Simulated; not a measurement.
**Ta2F: further runs on a relaxed guess**

The task, for Ta2F: see whether it has a gap, which orbitals make up the states near it and how charge is shared.

Program: an electronic-structure code. Level of theory: DFT PBE+D3(BJ), scalar-relativistic, plane waves, PAW. These are calculated values, not measurements.

1 further run of the same task is left out (set aside as unsound or not needed).

## Step 1: The system as given

Symmetry: I4/mmm, No. 139, tetragonal system. Conventional cell: a = 4.228 Å, b = 4.228 Å, c = 5.497 Å, α = 90.00°, β = 90.00°, γ = 90.00°. Ta (site symmetry mmm) has 2 F at 2.11 Å as nearest neighbours. F (site symmetry 4/mmm) has 4 Ta at 2.11 Å as nearest neighbours.

As a file:

```cif
data_structure
_symmetry_space_group_name_H-M 'P 1'
_symmetry_Int_Tables_number 1
_cell_length_a 4.0612
_cell_length_b 4.0612
_cell_length_c 4.0612
_cell_angle_alpha 117.258
_cell_angle_beta 117.258
_cell_angle_gamma 94.819
_cell_volume 49.14
loop_
_atom_site_label
_atom_site_type_symbol
_atom_site_fract_x
_atom_site_fract_y
_atom_site_fract_z
_atom_site_occupancy
Ta1 Ta 0.50000 0.00000 0.50000 1
Ta2 Ta 0.00000 0.50000 0.50000 1
F1 F 0.00000 0.00000 0.00000 1
```

It is the end of an earlier relaxation with the same method, from a generated guess; it needn't be the stable form of this composition. At a tolerance of 0.05 Å it has space group I4/mmm (No. 139); it has 16.38 Å³/atom, an uncorrected energy of +0.16 eV/atom over the elements.

## Step 2: Static run: bands, density of states and charges

Contents of input.yaml:

```yaml
crystal:
  lattice:
    - [-2.1141645333, 2.1141645333, 2.748427783]
    - [2.1141645333, -2.1141645333, 2.748427783]
    - [2.1141645333, 2.1141645333, -2.748427783]
  atoms:
    - { symbol: Ta, position: [0.5, 0.0, 0.5] }
    - { symbol: Ta, position: [0.0, 0.5, 0.5] }
    - { symbol: F, position: [0.0, 0.0, 0.0] }
basis:
  ecutwfc: 420
kpoints:
  mp_grid: { grid: [16, 16, 16] }
  band_path:
    path:
      - [[0.0, 0.0, 0.0], [0.0, 0.0, 0.5], [0.25, 0.25, 0.25], [0.0, 0.5, 0.0], [0.0, 0.0, 0.0], [0.5, 0.5, -0.5], [0.3979275, 0.6020725, -0.3979275]]
      - [[-0.3979275, 0.3979275, 0.3979275], [0.0, 0.0, 0.0]]
      - [[0.0, 0.0, 0.5], [-0.295855, 0.295855, 0.5]]
      - [[0.5, 0.5, -0.295855], [0.5, 0.5, -0.5]]
    npoints: 14
hamiltonian:
  xc: pbe
  dispersion: d3bj
scf:
  occupations: { method: gaussian, width: 0.1 }
  n_extra_bands: 7
output:
  forces: true
  stress: true
  eigenvalues: true
  populations: true
  dos: { projected: true, de: 0.02, nscf_kmesh: { grid: [20, 20, 20] } }
  bader: true
  write_density: true
  write_potential: true
  elf: true
  volumetric_format: npy
```

Command:

```
dft run input.yaml --threads 1 --pin off --max-ram 2048MiB --backend cpu --events-out ev --progress --plain --runs-dir out
```

Output:

```text
Warning: RAYON_NUM_THREADS=1 ignored (pool sized by the plan → 1); use --threads N
scf.n_extra_bands = 7 over 17 filled bands (N_el = 33.0): the run solves 24 bands
Engine: dft, aarch64-unknown-linux-gnu
Pseudopotentials: kind: paw
Pseudopotential: Ta, paw, valence charge 13, recommended cutoff 420 eV (normal), Ta.paw
Pseudopotential: F, paw, valence charge 7, recommended cutoff 420 eV (normal), F.paw
Functional definition: PBE
  parameter kappa = 0.804
  parameter beta = 0.06672455060314922
  exchange = pbe_x(kappa = kappa, mu = beta*pi^2/3)
  correlation = pbe_c(beta = beta)
Crystal: 3 atoms, lattice volume = 49.138 Å³
Basis set: ecut = 420 eV, 949 PW (Γ), exchange–correlation on 60×60×60 points (8 copies of the dense FFT grid, shifted against one another)
Bands: 24, of which v1, the nominal top of the filled ones, is band 17 counted from 1 (16 counted from 0)
Symmetry: 16 space group operations
Space group: I4/mmm (ITA 139), of the structure as read, at distance tolerance 3.7e-5 Å
k-points: 349 of 4096
Non-local potential: Ta, projectors of the file, l = 0: 3, l = 1: 2, l = 2: 2, l = 3: 1
Non-local potential: F, projectors of the file, l = 0: 2, l = 1: 2, l = 2: 1
PAW form: soft (Blöchl's): semilocal exchange-correlation on the pseudo side does not see the compensation charge
PAW one-centre angular grid: Ta, 590 points (default); XC on 64 Gauss nodes
PAW one-centre angular grid: F, 110 points (default); XC on 64 Gauss nodes
Initial density: superposition of atomic densities (neutral atoms: chi_scale 0, normalization atom), corrected by the library's trained network
Initial wavefunctions: pseudopotential atomic-orbital guess
Functional: x = pbe(κ = 0.804, μ = 0.2195149727645171), c = pbe(β = 0.06672455060314922)
SCF iter   1: F=—  HF=-20670.950566 eV  |F-HF|=—  |Δ(HF+E_count)|=         —  Δρ=9.96e-3  dr2=4.76e-2  ethr=1.77e-3  ⟨swp⟩=5.2  Hψ=38719  notcnv=0  defer=15
preconditioner: auto → Kerker (q_TF=auto, 2.553 Å⁻¹)  [metal: Δε(μ)=0.003 eV  Ē_g=8.131 eV  σ=0.100 eV  W_gap=0.01  n_scr=14 (ndim 8)  ℏωp=20.5 eV  f_vac=0.000  D(μ)=1.98/eV (n_scr^D=14)]
SCF iter   2: F=—  HF=-20670.943243 eV  |F-HF|=—  |Δ(HF+E_count)|=   7.32e-3  Δρ=6.04e-3  dr2=2.04e-2  ethr=1.44e-4  ⟨swp⟩=1.0  Hψ=11168  notcnv=0  defer=16
SCF iter   3: F=—  HF=-20670.937764 eV  |F-HF|=—  |Δ(HF+E_count)|=   5.48e-3  Δρ=9.73e-4  dr2=5.07e-4  ethr=6.18e-5  ⟨swp⟩=2.0  Hψ=9333  notcnv=0  defer=16
SCF iter   4: F=—  HF=-20670.937606 eV  |F-HF|=—  |Δ(HF+E_count)|=   1.58e-4  Δρ=2.41e-4  dr2=2.74e-5  ethr=1.54e-6  ⟨swp⟩=2.1  Hψ=10005  notcnv=0  defer=16
SCF iter   5: F=—  HF=-20670.937603 eV  |F-HF|=—  |Δ(HF+E_count)|=   3.33e-6  Δρ=9.85e-5  dr2=2.18e-6  ethr=8.31e-8  ⟨swp⟩=2.0  Hψ=10172  notcnv=0  defer=16
SCF iter   6: F=-20670.937603 eV  HF=-20670.937603 eV  |F-HF|=1.94e-8  |Δ(HF+E_count)|=   5.55e-8  Δρ=1.74e-5  dr2=9.41e-8  ethr=3.03e-10  ⟨swp⟩=11.0  Hψ=54408  notcnv=0
SCF 1 converged in 6 iterations: F = -20670.937603 eV  dr2 = 9.41e-8
NSCF: frozen V_eff on 130 k-points
NSCF: frozen V_eff on 641 k-points
SCF converged after 6 iterations
Free energy (F): -20670.937603 eV
Harris-Foulkes:  -20670.937603 eV  (|F-HF|=1.94e-8)
Internal energy: -20670.927665 eV  (E = F + TS)
E sigma→0 (E₀):  -20670.932634 eV
Entropy (-TS):   -0.009938 eV (-3.313 meV/atom)
Fermi energy:    15.191916 eV
--- Per-component energies (eV) ---
  E_band       = -314.635743
  E_kinetic    = 938.337666
  E_local      = -1962.344729  (includes V_loc(G=0)·N_el)
  E_nonlocal   = 104.218982
  E_hartree    = 702.078520
  E_xc         = -514.124056
  E_vxc        = -507.125534  (∫ρ·V_xc dr)
  E_paw        = -16994.003515  (= ΣΔE_a)
  E_vpaw       = -291.888193  (= ΣTr[D̂ρ^β])
  E_aug_tail   = 0.002503  (compensation charges beyond the density's cutoff)
  E_ewald      = -2943.931497
  E_disp       = -1.161539  (pairwise vdW)
  E_smearing   = -0.009938  (= −TS)
  E_closure    = 0.000000  (closes the sum)
  Σ components = -20670.937603   (vs F -20670.937603, Δ=0.00e0)
--- Forces (eV/Å), atoms counted from 1 ---
  atom   1  Ta     0.00000000     0.00000000    -0.00000000
  atom   2  Ta     0.00000000     0.00000000     0.00000000
  atom   3  F     -0.00000000     0.00000000    -0.00000000
  max |Σ_I F_I| component: 1.81e-29 eV/Å
--- Stress (GPa, compression-positive) ---
       -0.004951      -0.000000       0.000000
       -0.000000      -0.004951       0.000000
        0.000000      -0.000000       0.006222
  P = ⅓ Tr σ = -0.0012 GPa (-0.012 kbar)
--- Band table (eV; the first three rows and the last of 349) ---
  k-point 0: bands = ["-52.9374", "-52.7972", "-19.8501", "-19.8501", "-19.7820", "-19.0959", "-19.0959", "-18.8023", "-12.8214", "6.1115", "6.1115", "6.8969", "9.2371", "12.2950", "12.4845", "12.4845", "12.9549", "17.5472", "18.4225", "19.9379", "19.9379", "21.1551", "22.2347", "24.4111"]
  k-point 1: bands = ["-52.9362", "-52.7983", "-19.8732", "-19.8333", "-19.7845", "-19.1140", "-19.0899", "-18.8006", "-12.7778", "6.0106", "6.0318", "6.8610", "9.3289", "12.3968", "12.5210", "12.5716", "13.0037", "17.6591", "18.4609", "19.8388", "19.9479", "20.7415", "22.0443", "24.2624"]
  k-point 2: bands = ["-52.9329", "-52.8015", "-19.9402", "-19.7917", "-19.7861", "-19.1625", "-19.0721", "-18.7958", "-12.6552", "5.7390", "5.8086", "6.7618", "9.5833", "12.6197", "12.6839", "12.8306", "13.1549", "17.9800", "18.4580", "19.5832", "19.8197", "19.9764", "21.9191", "23.8315"]
  k-point 348: bands = ["-52.8762", "-52.8565", "-19.9378", "-19.9378", "-19.9217", "-19.0364", "-19.0364", "-18.7166", "-12.8029", "6.0252", "6.0252", "6.5848", "12.0954", "12.7903", "13.4141", "15.9086", "15.9086", "16.8485", "17.2929", "18.0807", "18.0807", "18.9099", "19.6191", "19.6191"]
--- Löwdin populations: 3 sites ---
  site symbol       q [e]
     0     Ta     12.7720
     1     Ta     12.7720
     2      F      7.2866
  spilling = 0.005132 (of n_electrons = 33.000000)
--- Bader charges: 3 sites ---
  site symbol  charge [e]  shift [e]
     0     Ta      0.4306     0.0003
     1     Ta      0.4306     0.0003
     2      F     -0.8612     0.0006
  estimated error of the sums over rays = 2.8e-4 e
```

Run time: 67 s. Hardware: 1 thread of Arm Neoverse V2, shared host; peak memory 0.7 GiB.

Per atom:

```
atom  Löwdin electrons  Bader charge (e)  Bader volume (Å³)
 Ta1             12.77             +0.43               20.3
 Ta2             12.77             +0.43               20.3
  F3              7.29             -0.86                8.6
```

The Löwdin counts miss 0.17 of the 33 electrons, which the atomic orbitals do not span, so they are no charges.

bands.tsv at the labelled points (eV, zero at the Fermi level; the bands nearest the Fermi level):

| point | band 13 | band 14 | band 15 | band 16 | band 17 | band 18 | band 19 | band 20 |
| --- | --- | --- | --- | --- | --- | --- | --- | --- |
| Γ | -5.96 | -2.90 | -2.71 | -2.71 | -2.24 | 2.35 | 3.23 | 4.75 |
| X | -3.61 | -2.03 | -0.86 | -0.38 | 0.43 | 1.33 | 3.14 | 3.71 |
| P | -1.71 | -1.42 | -1.42 | -0.43 | 0.28 | 0.28 | 2.61 | 3.08 |
| N | -2.02 | -1.95 | -0.86 | 0.24 | 0.35 | 1.07 | 1.22 | 1.79 |
| Γ | -5.96 | -2.90 | -2.71 | -2.71 | -2.24 | 2.35 | 3.23 | 4.75 |
| M | -3.10 | -2.40 | -1.78 | 0.72 | 0.72 | 1.66 | 2.10 | 2.89 |
| S | -2.77 | -2.50 | -1.27 | 0.06 | 0.23 | 2.26 | 2.44 | 2.90 |
| S0 | -2.77 | -2.50 | -1.27 | 0.06 | 0.23 | 2.26 | 2.44 | 2.90 |
| Γ | -5.96 | -2.90 | -2.71 | -2.71 | -2.24 | 2.35 | 3.23 | 4.75 |
| X | -3.61 | -2.03 | -0.86 | -0.38 | 0.43 | 1.33 | 3.14 | 3.71 |
| R | -2.82 | -2.25 | -0.76 | -0.76 | 0.93 | 1.40 | 2.37 | 2.84 |
| G | -2.82 | -2.25 | -0.76 | -0.76 | 0.93 | 1.40 | 2.37 | 2.84 |
| M | -3.10 | -2.40 | -1.78 | 0.72 | 0.72 | 1.66 | 2.10 | 2.89 |

Counts of states by energy window (eV from the Fermi level), total and by projection:

```csv
from,to,total,Ta 6s,Ta 5d
-8,-7,0.00,0.00,0.00
-7,-6,0.00,0.00,0.00
-6,-5,0.11,0.08,0.02
-5,-4,0.32,0.21,0.08
-4,-3,0.71,0.34,0.32
-3,-2,1.56,0.34,1.15
-2,-1,3.40,0.25,2.95
-1,0,2.90,0.14,2.54
0,1,1.80,0.08,1.58
1,2,1.87,0.15,1.60
2,3,2.99,0.23,2.46
3,4,3.40,0.24,2.76
```

The solved bands begin to run out at 4.3 eV, so nothing above is shown.

A further 24 or so states lie below the table's range.

The maps below are laid out on this run's own conventional cell (a, b, c = 4.228, 4.228, 5.497 Å).

Density in a lattice plane of the grid's cell (edges 4.23 and 5.50 Å, at 0.000 of the third edge), which holds Ta and F.

Ten even steps from ' ' (0.07 e/Å³) to '@' (14.13 e/Å³):
```
**==::      ..::--::::::..      ::==
::..          ..::::::..          ..
                  ..                
                                    
                                    
                                    
                  ..                
              ..::::::..            
            ..::::::::::..          
            ..::::::::::..          
            ..::::::::::..          
              ..::::::..            
                  ..                
                                    
                                    
                                    
                  ..                
::..          ..::::::..          ..
**==::      ..::::::--::..      ::==
@@##--      ..::::::::::..      --##
```
Columns run along the first of these edges and rows up along the second, over one cell in 18 and 20 even steps from the bottom left corner. Atoms in the plane (fractional): Ta at (0.50, 0.50), Ta at (0.50, 0.00), F at (0.00, 0.00).

ELF in the same plane.

Values, 12 rows by 10 columns:
```
0.80 0.78 0.25 0.23 0.70 0.60 0.70 0.24 0.25 0.77
0.41 0.24 0.08 0.15 0.36 0.48 0.36 0.15 0.08 0.24
0.04 0.06 0.20 0.37 0.43 0.43 0.43 0.37 0.20 0.06
0.19 0.23 0.25 0.20 0.34 0.48 0.34 0.20 0.25 0.23
0.38 0.36 0.20 0.31 0.67 0.60 0.67 0.31 0.20 0.36
0.44 0.39 0.20 0.49 0.56 0.02 0.56 0.49 0.20 0.39
0.38 0.36 0.20 0.31 0.67 0.60 0.67 0.31 0.20 0.36
0.19 0.23 0.25 0.20 0.34 0.48 0.34 0.20 0.25 0.23
0.04 0.06 0.20 0.37 0.43 0.43 0.43 0.37 0.20 0.06
0.41 0.24 0.08 0.15 0.36 0.48 0.36 0.15 0.08 0.24
0.80 0.77 0.25 0.24 0.70 0.60 0.70 0.23 0.25 0.78
0.39 0.76 0.41 0.37 0.58 0.02 0.58 0.37 0.41 0.76
```
Columns run along the first of these edges and rows up along the second, over one cell in 10 and 12 even steps from the bottom left corner. Atoms in the plane (fractional): Ta at (0.50, 0.50), Ta at (0.50, 0.00), F at (0.00, 0.00).

Both are smooth fields of the valence electrons: close to the nuclei they are not physical.

The highest ELF values outside the cores: 0.82 in the shell around F, 0.6 Å from F; 0.55 between the atoms, 1.9 Å from Ta; 0.48 on the Ta–Ta line, 1.5 Å from Ta.

## Step 3: Changed: dispersion d3bjatm, hubbard.sites [{species: Ta, l: d, u_eff: 5.0}], hubbard.double_counting amf

Contents of input.yaml:

```yaml
crystal:
  lattice:
    - [-2.1141645333, 2.1141645333, 2.748427783]
    - [2.1141645333, -2.1141645333, 2.748427783]
    - [2.1141645333, 2.1141645333, -2.748427783]
  atoms:
    - { symbol: Ta, position: [0.5, 0.0, 0.5] }
    - { symbol: Ta, position: [0.0, 0.5, 0.5] }
    - { symbol: F, position: [0.0, 0.0, 0.0] }
basis:
  ecutwfc: 420
kpoints:
  mp_grid: { grid: [16, 16, 16] }
hamiltonian:
  xc: pbe
  dispersion: d3bjatm
  hubbard: { sites: [{ species: Ta, l: d, u_eff: 5.0 }], double_counting: amf }
scf:
  occupations: { method: gaussian, width: 0.1 }
output:
  forces: true
  eigenvalues: true
  stress: true
```

Command:

```
dft run input.yaml --threads 1 --pin off --max-ram 2048MiB --backend cpu --events-out ev --progress --plain --runs-dir out
```

Output, shortened:

```text
Warning: RAYON_NUM_THREADS=1 ignored (pool sized by the plan → 1); use --threads N
Ta: projections on atomic orbitals take those of the free atom [Kr 4d10 4f14] 5s2 5p6 5d3 6s2, of charge +0.00 (hamiltonian.pseudopotentials.projection_atoms); the dataset's partial waves leave at most 6.0e-5 of an orbital's norm unspanned inside its sphere
F: projections on atomic orbitals take those of the free atom [He] 2s2 2p5, of charge +0.00 (hamiltonian.pseudopotentials.projection_atoms); the dataset's partial waves leave at most 1.6e-8 of an orbital's norm unspanned inside its sphere
[...]
[... 4 set-up lines as earlier in the session ...]
[...]
Crystal: 3 atoms, lattice volume = 49.138 Å³
[...]
SCF iter  11: F=-20671.534997 eV  HF=-20671.534997 eV  |F-HF|=3.64e-12  |Δ(HF+E_count)|=   4.63e-8  Δρ=4.64e-6  dr2=8.24e-9  ethr=3.03e-10  ⟨swp⟩=7.7  Hψ=34360  notcnv=0
[...]
SCF converged after 11 iterations
Free energy (F): -20671.534997 eV
[...]
E sigma→0 (E₀):  -20671.530568 eV
Entropy (-TS):   -0.008858 eV (-2.953 meV/atom)
Fermi energy:    15.024393 eV
[...]
DFT+U double counting: amf (around mean field; hamiltonian.hubbard.double_counting)
--- Forces (eV/Å), atoms counted from 1 ---
  atom   1  Ta     0.00000000     0.00000000     0.00000000
  atom   2  Ta     0.00000000     0.00000000     0.00000000
  atom   3  F     -0.00000000     0.00000000    -0.00000000
[...]
--- Stress (GPa, compression-positive) ---
        2.130113      -0.000000      -0.000000
       -0.000000       2.130113      -0.000000
       -0.000000      -0.000000       9.026429
  P = ⅓ Tr σ = 4.4289 GPa (44.289 kbar)
--- Band table (eV; the first three rows and the last of 349) ---
[... band rows left out ...]
[...]
Occupation matrices written to <dir>
```

It took 29 s on 1 thread of Arm Neoverse V2, shared host; peak memory 0.79 GiB.

```
    run     ending                                                                           energy change  pressure (GPa)  gap (eV)  force (eV/Å)  cycles  time
 step 2  converged                                                                                       0             0.0      0.00          0.00       6  67 s
variant  converged  -199.1 meV/atom (U changed: no physical gain or loss) (offset of the dispersion model)             4.4      0.00          0.00      11  29 s
```

Changing the dispersion term and Hubbard U moves the energy by -199.1 meV/atom, and the pressure goes from 0.0 to 4.4 GPa. The U term adds an energy of its own, so the shift says nothing about which run is better.

## Step 4: Results

| quantity | value |
| --- | --- |
| gap | none (metal) |
| states at the Fermi level | 1.80 per eV per cell |
| Bader charges | Ta +0.43, F -0.86 e |

There is no gap at this level. Of the projected weight within 0.25 eV of the Fermi level, the largest part is Ta 5d (92 %). Charge transfer between the atoms is moderate (Bader charges up to 0.9 e). Spin-orbit coupling is left out, which matters for the bands of Ta. The final runs have no spin polarisation, so no magnetic state was tried and one may lie lower.
